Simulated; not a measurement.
**TiH: single points about a listed cell**

How do energy, forces, pressure and gap of TiH change under moves of single atoms, random distortions, further strains and shifts, distortions that keep the symmetry? Each case is one self-consistent run.

Computed with an electronic-structure code (DFT PBE, scalar-relativistic, plane waves, PAW, unless a step's input says otherwise).

## (1) The starting structure

Symmetry: P6_3/mmc, No. 194, hexagonal system. Conventional cell: a = 2.878 Å, b = 2.878 Å, c = 5.263 Å, α = 90.00°, β = 90.00°, γ = 120.00°. Ti (site symmetry -3m) has 6 H at 2.12 Å as nearest neighbours. H (site symmetry -6m2) is surrounded by 6 Ti at 2.12 Å.

As a file:

```
Ti H
1.0
     2.87758    0.00000    0.00000
    -1.43879    2.49206    0.00000
     0.00000    0.00000    5.26329
Ti H
2 2
Cartesian
  0.0000 0.0000 0.0000
  0.0000 0.0000 2.6316
  1.4388 0.8307 3.9475
  0.0000 1.6614 1.3158
```

The structure comes from the Materials Project (structure only).

## (2) Random moves and strain, cell strained

Against the listed cell: strain xx, yy, zz, yz, xz, xy = +1.9, +1.8, +1.8, +0.0, -0.5, -0.3 %; atoms moved by 0.15 Å root mean square, at most 0.17 Å.

The input, input.yaml:

```yaml
crystal:
  lattice:
    - [2.9308743276, -0.0078557975, -0.0143879076]
    - [-1.472240484, 2.5396973042, 0.0077422067]
    - [-0.02631647, 0.0011579247, 5.3576648614]
  atoms:
    - { symbol: Ti, position: [0.0207982123, 0.0430768345, -0.0018467522] }
    - { symbol: Ti, position: [0.0664229822, 0.0461064582, 0.50812039] }
    - { symbol: H, position: [0.615290792, 0.3100232851, 0.7551108678] }
    - { symbol: H, position: [0.2974880135, 0.6007934222, 0.2386154944] }
basis:
  ecutwfc: 420
kpoints:
  mp_grid: { grid: [14, 14, 8] }
hamiltonian:
  xc: pbe
scf:
  occupations: { method: gaussian, width: 0.1 }
output:
  forces: true
  stress: true
  eigenvalues: true
  write_density: true
  write_potential: true
  elf: true
  volumetric_format: npy
```

Launch:

```bash
dft run input.yaml --threads 1 --pin off --max-ram 1331MiB --backend cpu --events-out ev --progress --plain --runs-dir out
```

Log:

```text
Warning: RAYON_NUM_THREADS=1 ignored (pool sized by the plan → 1); use --threads N
Engine: dft, x86_64-unknown-linux-gnu
Pseudopotentials: kind: paw
Pseudopotential: Ti, paw, valence charge 12, recommended cutoff 420 eV (normal), Ti.paw
Pseudopotential: H, paw, valence charge 1, recommended cutoff 420 eV (normal), H.paw
Functional definition: PBE
  parameter kappa = 0.804
  parameter beta = 0.06672455060314922
  exchange = pbe_x(kappa = kappa, mu = beta*pi^2/3)
  correlation = pbe_c(beta = beta)
Crystal: 4 atoms, lattice volume = 39.817 Å³
Basis set: ecut = 420 eV, 763 PW (Γ), exchange–correlation on 40×40×72 points (8 copies of the dense FFT grid, shifted against one another)
Bands: 17, of which v1, the nominal top of the filled ones, is band 13 counted from 1 (12 counted from 0)
Symmetry: 1 space group operations
Space group: P1 (ITA 1), of the structure as read, at distance tolerance 3.4e-5 Å
k-points: 788 of 1568 (time reversal used)
Non-local potential: Ti, projectors of the file, l = 0: 3, l = 1: 2, l = 2: 3, l = 3: 1
Non-local potential: H, projectors of the file, l = 0: 2, l = 1: 1
PAW form: soft (Blöchl's): semilocal exchange-correlation on the pseudo side does not see the compensation charge
PAW one-centre angular grid: Ti, 590 points (default); XC on 64 Gauss nodes
PAW one-centre angular grid: H, 110 points (default); XC on 64 Gauss nodes
Initial density: superposition of atomic densities (neutral atoms: chi_scale 0, normalization atom), corrected by the library's trained network
Initial wavefunctions: pseudopotential atomic-orbital guess
Functional: x = pbe(κ = 0.804, μ = 0.2195149727645171), c = pbe(β = 0.06672455060314922)
SCF iter   1: F=—  HF=-5031.421422 eV  |F-HF|=—  |Δ(HF+E_count)|=         —  Δρ=6.33e-3  dr2=1.20e-2  ethr=1.77e-3  ⟨swp⟩=4.0  Hψ=54025  notcnv=0
preconditioner: auto → Kerker (q_TF=auto, 2.541 Å⁻¹)  [metal: Δε(μ)=0.001 eV  Ē_g=4.507 eV  σ=0.100 eV  W_gap=0.01  n_scr=10 (ndim 8)  ℏωp=18.6 eV  f_vac=0.000  D(μ)=2.16/eV (n_scr^D=22)]
SCF iter   2: F=—  HF=-5031.419648 eV  |F-HF|=—  |Δ(HF+E_count)|=   1.77e-3  Δρ=2.93e-3  dr2=2.59e-3  ethr=4.62e-5  ⟨swp⟩=1.3  Hψ=20563  notcnv=0
SCF iter   3: F=—  HF=-5031.419692 eV  |F-HF|=—  |Δ(HF+E_count)|=   4.35e-5  Δρ=7.92e-4  dr2=2.36e-4  ethr=9.95e-6  ⟨swp⟩=2.0  Hψ=16350  notcnv=0
SCF iter   4: F=—  HF=-5031.419696 eV  |F-HF|=—  |Δ(HF+E_count)|=   4.04e-6  Δρ=1.87e-4  dr2=1.33e-5  ethr=9.08e-7  ⟨swp⟩=2.0  Hψ=16122  notcnv=0
SCF iter   5: F=—  HF=-5031.419707 eV  |F-HF|=—  |Δ(HF+E_count)|=   1.14e-5  Δρ=4.03e-5  dr2=4.59e-7  ethr=5.13e-8  ⟨swp⟩=2.1  Hψ=17665  notcnv=0
SCF iter   6: F=-5031.419707 eV  HF=-5031.419707 eV  |F-HF|=4.71e-9  |Δ(HF+E_count)|=   7.12e-8  Δρ=8.94e-6  dr2=2.24e-8  ethr=3.85e-10  ⟨swp⟩=7.7  Hψ=81370  notcnv=0
SCF 1 converged in 6 iterations: F = -5031.419707 eV  dr2 = 2.24e-8
SCF converged after 6 iterations
Free energy (F): -5031.419707 eV
Harris-Foulkes:  -5031.419707 eV  (|F-HF|=4.71e-9)
Internal energy: -5031.409362 eV  (E = F + TS)
E sigma→0 (E₀):  -5031.414534 eV
Entropy (-TS):   -0.010346 eV (-2.586 meV/atom)
Fermi energy:    12.556882 eV
--- Per-component energies (eV) ---
  E_band       = -329.831799
  E_kinetic    = 575.069854
  E_local      = -1742.247956  (includes V_loc(G=0)·N_el)
  E_nonlocal   = 21.393486
  E_hartree    = 714.962861
  E_xc         = -213.780172
  E_vxc        = -268.399103  (∫ρ·V_xc dr)
  E_paw        = -2097.816500  (= ΣΔE_a)
  E_vpaw       = -345.576340  (= ΣTr[D̂ρ^β])
  E_aug_tail   = -0.001964  (compensation charges beyond the density's cutoff)
  E_ewald      = -2288.988972
  E_smearing   = -0.010346  (= −TS)
  E_closure    = 0.000000  (closes the sum)
  Σ components = -5031.419707   (vs F -5031.419707, Δ=0.00e0)
--- Forces (eV/Å), atoms counted from 1 ---
  atom   1  Ti    -0.44005642    -0.73823372     0.19992091
  atom   2  Ti    -0.20812460    -0.48684633    -0.64292804
  atom   3  H      0.62522139     0.42507482     0.25469788
  atom   4  H      0.02294868     0.79999108     0.18831936
  max |Σ_I F_I| component: 1.41e-5 eV/Å
--- Stress (GPa, compression-positive) ---
       -4.544736       1.179438       0.146161
        1.179438      -4.467827       2.021446
        0.146166       2.021446      -2.706704
  P = ⅓ Tr σ = -3.9064 GPa (-39.064 kbar)
--- Band table (eV; the first three rows and the last of 788) ---
  k-point 0: bands = ["-44.3153", "-44.2024", "-20.9487", "-20.3440", "-20.3372", "-20.2714", "-20.2609", "-20.1528", "3.3265", "6.8231", "9.8259", "10.9970", "12.9295", "13.0003", "13.5641", "13.6093", "13.8857"]
  k-point 1: bands = ["-44.3115", "-44.2063", "-20.9206", "-20.3414", "-20.3347", "-20.2744", "-20.2637", "-20.1828", "3.4147", "6.5571", "10.0739", "11.0452", "12.9509", "13.0213", "13.5379", "13.5805", "13.9434"]
  k-point 2: bands = ["-44.3007", "-44.2173", "-20.8405", "-20.3349", "-20.3283", "-20.2897", "-20.2733", "-20.2574", "3.6735", "5.9622", "10.5855", "11.1684", "13.0124", "13.0788", "13.4646", "13.5007", "14.1105"]
  k-point 787: bands = ["-44.2001", "-44.1663", "-20.8098", "-20.7864", "-20.5358", "-20.4297", "-20.4108", "-20.3927", "6.6343", "6.8741", "10.4017", "10.5170", "12.7071", "12.8994", "13.9157", "14.1687", "14.9862"]
```

Wall time 1.8 min (1 thread of an x86-64 CPU, shared host); peak memory 0.81 GiB.

Density in a lattice plane of the grid's cell (edges 2.93 and 5.36 Å, at 0.043 of the third edge), which holds Ti.

Ten even steps from ' ' (0.13 e/Å³) to '@' (10.12 e/Å³):
```
%%%%++::              ..==##
====::..                ..--
....                        
                            
                            
                            
......                      
==++==::                ..::
%%@@##++::              ::++
@@@@%%**::              --**
##%%**==..              ::==
--==--..                  ..
  ..                        
                            
                            
                            
..                          
====::..                ..--
%%%%++::              ..==**
@@@@##==..            ::++%%
```
Columns run along the first of these edges and rows up along the second, over one cell in 14 and 20 even steps from the bottom left corner. Atoms in the plane (fractional): Ti at (0.02, 1.00), Ti at (0.07, 0.51).

ELF in the same plane.

Values, 12 rows by 6 columns:
```
0.57 0.53 0.12 0.28 0.11 0.46
0.51 0.25 0.24 0.55 0.24 0.16
0.35 0.33 0.48 0.73 0.47 0.24
0.48 0.36 0.12 0.45 0.30 0.11
0.56 0.57 0.22 0.22 0.16 0.35
0.16 0.35 0.48 0.24 0.18 0.59
0.65 0.61 0.17 0.20 0.14 0.30
0.38 0.28 0.08 0.24 0.19 0.10
0.34 0.29 0.22 0.32 0.26 0.23
0.48 0.24 0.11 0.27 0.13 0.15
0.61 0.54 0.12 0.24 0.10 0.45
0.01 0.53 0.31 0.26 0.19 0.63
```
Columns run along the first of these edges and rows up along the second, over one cell in 6 and 12 even steps from the bottom left corner. Atoms in the plane (fractional): Ti at (0.02, 1.00), Ti at (0.07, 0.51).

Both are smooth fields of the valence electrons: close to the nuclei they are not physical.

Outside the cores ELF peaks at 1.00 at H; 0.53 between the atoms, 1.5 Å from H.

Sizes of the forces (eV/Å): Ti1 0.88, Ti2 0.83, H3 0.80, H4 0.82.

## (3) A change within the space group

What differs from the listed cell: strain xx, yy, zz, yz, xz, xy = -1.1, -1.1, +7.9, +0.0, +0.0, +0.0 %.

The input, input.yaml:

```yaml
crystal:
  lattice:
    - [2.8452375016, 0.0, 0.0]
    - [-1.4226187508, 2.4640479562, 0.0]
    - [0.0, 0.0, 5.6778310354]
  atoms:
    - { symbol: Ti, position: [0.0, 0.0, 0.0] }
    - { symbol: Ti, position: [0.0, 0.0, 0.5] }
    - { symbol: H, position: [0.66666667, 0.33333333, 0.75] }
    - { symbol: H, position: [0.33333333, 0.66666667, 0.25] }
basis:
  ecutwfc: 420
kpoints:
  mp_grid: { grid: [18, 18, 8] }
hamiltonian:
  xc: pbe
scf:
  occupations: { method: gaussian, width: 0.1 }
output:
  forces: true
  stress: true
  eigenvalues: true
  populations: true
```

Launch:

```bash
dft run input.yaml --threads 1 --pin off --max-ram 1331MiB --backend cpu --events-out ev --progress --plain --runs-dir out
```

Log, shortened:

```text
Warning: RAYON_NUM_THREADS=1 ignored (pool sized by the plan → 1); use --threads N
[...]
Pseudopotentials: kind: paw
Pseudopotential: Ti, paw, valence charge 12, recommended cutoff 420 eV (normal), Ti.paw
Pseudopotential: H, paw, valence charge 1, recommended cutoff 420 eV (normal), H.paw
Functional definition: PBE
[...]
Crystal: 4 atoms, lattice volume = 39.806 Å³
Basis set: ecut = 420 eV, 799 PW (Γ), exchange–correlation on 40×40×80 points (8 copies of the dense FFT grid, shifted against one another)
Bands: 17, of which v1, the nominal top of the filled ones, is band 13 counted from 1 (12 counted from 0)
Symmetry: 24 space group operations
Space group: P63/mmc (ITA 194), of the structure as read, at distance tolerance 3.4e-5 Å
k-points: 185 of 2592
[...]
SCF iter   1: F=—  HF=-5031.495782 eV  |F-HF|=—  |Δ(HF+E_count)|=         —  Δρ=4.70e-3  dr2=5.75e-3  ethr=1.77e-3  ⟨swp⟩=4.0  Hψ=12768  notcnv=0
[...]
E sigma→0 (E₀):  -5031.487795 eV
Entropy (-TS):   -0.015999 eV (-4.000 meV/atom)
Fermi energy:    12.622396 eV
[...]
--- Forces (eV/Å), atoms counted from 1 ---
  atom   1  Ti     0.00000000     0.00000000     0.00000000
  atom   2  Ti     0.00000000     0.00000000     0.00000000
  atom   3  H      0.00000000    -0.00000000    -0.00000000
  atom   4  H      0.00000000     0.00000000     0.00000000
[...]
--- Stress (GPa, compression-positive) ---
        0.432749       0.000000       0.000000
        0.000000       0.432749       0.000000
        0.000000       0.000000     -17.131958
  P = ⅓ Tr σ = -5.4222 GPa (-54.222 kbar)
--- Band table (eV; the first three rows and the last of 185) ---
  k-point 0: bands = ["-44.2611", "-44.2023", "-20.7941", "-20.2961", "-20.1886", "-20.1886", "-20.1503", "-20.1503", "3.3214", "6.4225", "9.4467", "10.9817", "13.1583", "13.1583", "13.5813", "13.5813", "14.4526"]
[...]
--- Löwdin populations: 4 sites ---
  site symbol       q [e]
     0     Ti     11.6983
     1     Ti     11.6983
     2      H      1.2111
     3      H      1.2111
  spilling = 0.006975 (of n_electrons = 26.000000)
```

Wall time 15 s (1 thread of an x86-64 CPU, shared host); peak memory 0.4 GiB.

By site:

```csv
atom,Löwdin electrons
Ti1,11.70
Ti2,11.70
H3,1.21
H4,1.21
```

The Löwdin counts miss 0.18 of the 26 electrons, which the atomic orbitals do not span, so they are no charges.

## (4) A further run, with the input changed

input.yaml, as its differences from that of step 3:

```diff
@@ -18,6 +18,8 @@
   occupations: { method: gaussian, width: 0.1 }
+  max_iter: 75
 output:
   forces: true
+  eigenvalues: true
   stress: true
-  eigenvalues: true
-  populations: true
+magnetization:
+  spin_polarized: 2.5
```

Launch:

```bash
dft run input.yaml --threads 1 --pin off --max-ram 1331MiB --backend cpu --events-out ev --progress --plain --runs-dir out
```

Log:

```text
Error: YAML parse error: error: line 25 column 19: invalid boolean (strict mode expects true/false)
  --> <input>:25:19
   |
23 |   stress: true
24 | magnetization:
25 |   spin_polarized: 2.5
   |                   ^ invalid boolean (strict mode expects true/false)
```

Wall time 0.03 s (1 thread, shared host); peak memory 0.05 GiB.

## (5) Diagnosis

Nothing was computed: the input was turned down at the start. It says: «line 25 column 19: invalid boolean (strict mode expects true/false)»

In the input, magnetization.spin_polarized is 2.5. A value is not one that its key takes.

Fix: delete magnetization.spin_polarized (the default then holds).

## (6) A change within the space group

The change: strain xx, yy, zz, yz, xz, xy = +4.4, +4.4, +2.9, +0.0, +0.0, +0.0 %.

input.yaml, as its differences from that of step 3:

```diff
@@ -2,5 +2,5 @@
   lattice:
-    - [2.8452375016, 0.0, 0.0]
-    - [-1.4226187508, 2.4640479562, 0.0]
-    - [0.0, 0.0, 5.6778310354]
+    - [3.0036483642, 0.0, 0.0]
+    - [-1.501824182, 2.6012357874, 0.0]
+    - [0.0, 0.0, 5.4149295001]
   atoms:
```

Launch:

```bash
dft run input.yaml --threads 1 --pin off --max-ram 1331MiB --backend cpu --events-out ev --progress --plain --runs-dir out
```

Log, shortened:

```text
Warning: RAYON_NUM_THREADS=1 ignored (pool sized by the plan → 1); use --threads N
[...]
Pseudopotentials: kind: paw
Pseudopotential: Ti, paw, valence charge 12, recommended cutoff 420 eV (normal), Ti.paw
Pseudopotential: H, paw, valence charge 1, recommended cutoff 420 eV (normal), H.paw
Functional definition: PBE
[...]
Crystal: 4 atoms, lattice volume = 42.308 Å³
Basis set: ecut = 420 eV, 823 PW (Γ), exchange–correlation on 48×48×80 points (8 copies of the dense FFT grid, shifted against one another)
Bands: 17, of which v1, the nominal top of the filled ones, is band 13 counted from 1 (12 counted from 0)
Symmetry: 24 space group operations
Space group: P63/mmc (ITA 194), of the structure as read, at distance tolerance 3.5e-5 Å
k-points: 185 of 2592
[...]
SCF iter   1: F=—  HF=-5031.479965 eV  |F-HF|=—  |Δ(HF+E_count)|=         —  Δρ=5.24e-3  dr2=8.06e-3  ethr=1.77e-3  ⟨swp⟩=4.0  Hψ=12507  notcnv=0
[...]
E sigma→0 (E₀):  -5031.473399 eV
Entropy (-TS):   -0.011360 eV (-2.840 meV/atom)
Fermi energy:    11.722977 eV
[...]
--- Forces (eV/Å), atoms counted from 1 ---
  atom   1  Ti     0.00000000    -0.00000000    -0.00000000
  atom   2  Ti    -0.00000000     0.00000000     0.00000000
  atom   3  H     -0.00000000    -0.00000000    -0.00000000
  atom   4  H      0.00000000     0.00000000     0.00000000
[...]
--- Stress (GPa, compression-positive) ---
      -12.349895       0.000000      -0.000000
       -0.000000     -12.349895      -0.000000
       -0.000000      -0.000000      -9.688561
  P = ⅓ Tr σ = -11.4628 GPa (-114.628 kbar)
--- Band table (eV; the first three rows and the last of 185) ---
  k-point 0: bands = ["-45.2619", "-45.1671", "-21.8240", "-21.3439", "-21.3439", "-21.2786", "-21.2786", "-21.1204", "2.7246", "6.1661", "9.0760", "10.2688", "12.0621", "12.0621", "12.6911", "12.6911", "12.9177"]
[...]
--- Löwdin populations: 4 sites ---
  site symbol       q [e]
     0     Ti     11.6827
     1     Ti     11.6827
     2      H      1.2184
     3      H      1.2184
  spilling = 0.007608 (of n_electrons = 26.000000)
```

It took 15 s on 1 thread of an x86-64 CPU, shared host; peak memory 0.42 GiB.

Per atom:

```csv
atom,Löwdin electrons
Ti1,11.68
Ti2,11.68
H3,1.22
H4,1.22
```

The Löwdin counts miss 0.20 of the 26 electrons, which the atomic orbitals do not span, so they are no charges.

## (7) One atom moved

Against the listed cell: atom 4 (H) moved by 0.15 Å.

The input, input.yaml:

```yaml
crystal:
  lattice:
    - [2.8775815179, 0.0, 0.0]
    - [-1.4387907589, 2.4920586959, 0.0]
    - [0.0, 0.0, 5.263294]
  atoms:
    - { symbol: Ti, position: [0.0, 0.0, 0.0] }
    - { symbol: Ti, position: [0.0, 0.0, 0.5] }
    - { symbol: H, position: [0.66666667, 0.33333333, 0.75] }
    - { symbol: H, position: [0.299742022, 0.6791342736, 0.2325850504] }
basis:
  ecutwfc: 420
kpoints:
  mp_grid: { grid: [15, 15, 8] }
hamiltonian:
  xc: pbe
scf:
  occupations: { method: gaussian, width: 0.1 }
output:
  forces: true
  stress: true
  eigenvalues: true
```

Launch:

```bash
dft run input.yaml --threads 1 --pin off --max-ram 1331MiB --backend cpu --events-out ev --progress --plain --runs-dir out
```

Log, shortened:

```text
Warning: RAYON_NUM_THREADS=1 ignored (pool sized by the plan → 1); use --threads N
[...]
Pseudopotentials: kind: paw
Pseudopotential: Ti, paw, valence charge 12, recommended cutoff 420 eV (normal), Ti.paw
Pseudopotential: H, paw, valence charge 1, recommended cutoff 420 eV (normal), H.paw
Functional definition: PBE
[...]
Crystal: 4 atoms, lattice volume = 37.744 Å³
Basis set: ecut = 420 eV, 725 PW (Γ), exchange–correlation on 40×40×72 points (8 copies of the dense FFT grid, shifted against one another)
Bands: 17, of which v1, the nominal top of the filled ones, is band 13 counted from 1 (12 counted from 0)
Symmetry: 1 space group operations
Space group: P1 (ITA 1), of the structure as read, at distance tolerance 3.4e-5 Å
k-points: 901 of 1800 (time reversal used)
[...]
SCF iter   1: F=—  HF=-5031.633202 eV  |F-HF|=—  |Δ(HF+E_count)|=         —  Δρ=5.96e-3  dr2=1.07e-2  ethr=1.77e-3  ⟨swp⟩=4.0  Hψ=62299  notcnv=0
[...]
SCF converged after 6 iterations
Free energy (F): -5031.632283 eV
[...]
E sigma→0 (E₀):  -5031.624819 eV
Entropy (-TS):   -0.014929 eV (-3.732 meV/atom)
Fermi energy:    13.393348 eV
[...]
--- Forces (eV/Å), atoms counted from 1 ---
  atom   1  Ti    -0.25277566     0.09733478    -0.16412161
  atom   2  Ti    -0.09933919     0.03771834    -0.07380363
  atom   3  H     -0.02078000     0.00661387     0.01913888
  atom   4  H      0.37288605    -0.14166416     0.21879762
[...]
--- Stress (GPa, compression-positive) ---
        0.026725      -0.352811       0.760329
       -0.352811      -0.300085      -0.295238
        0.760327      -0.295238       0.699563
  P = ⅓ Tr σ = 0.1421 GPa (1.421 kbar)
--- Band table (eV; the first three rows and the last of 901) ---
  k-point 0: bands = ["-43.4243", "-43.2845", "-20.1258", "-19.4012", "-19.3998", "-19.3063", "-19.3060", "-19.2013", "3.8666", "7.5400", "10.5924", "11.7178", "13.7794", "13.7886", "14.4791", "14.4831", "14.7964"]
[...]
```

It took 78 s on 1 thread of an x86-64 CPU, shared host; peak memory 0.87 GiB.

Sizes of the forces (eV/Å): Ti1 0.32, Ti2 0.13, H3 0.03, H4 0.45.

(Part 1 of 2 ends here.)
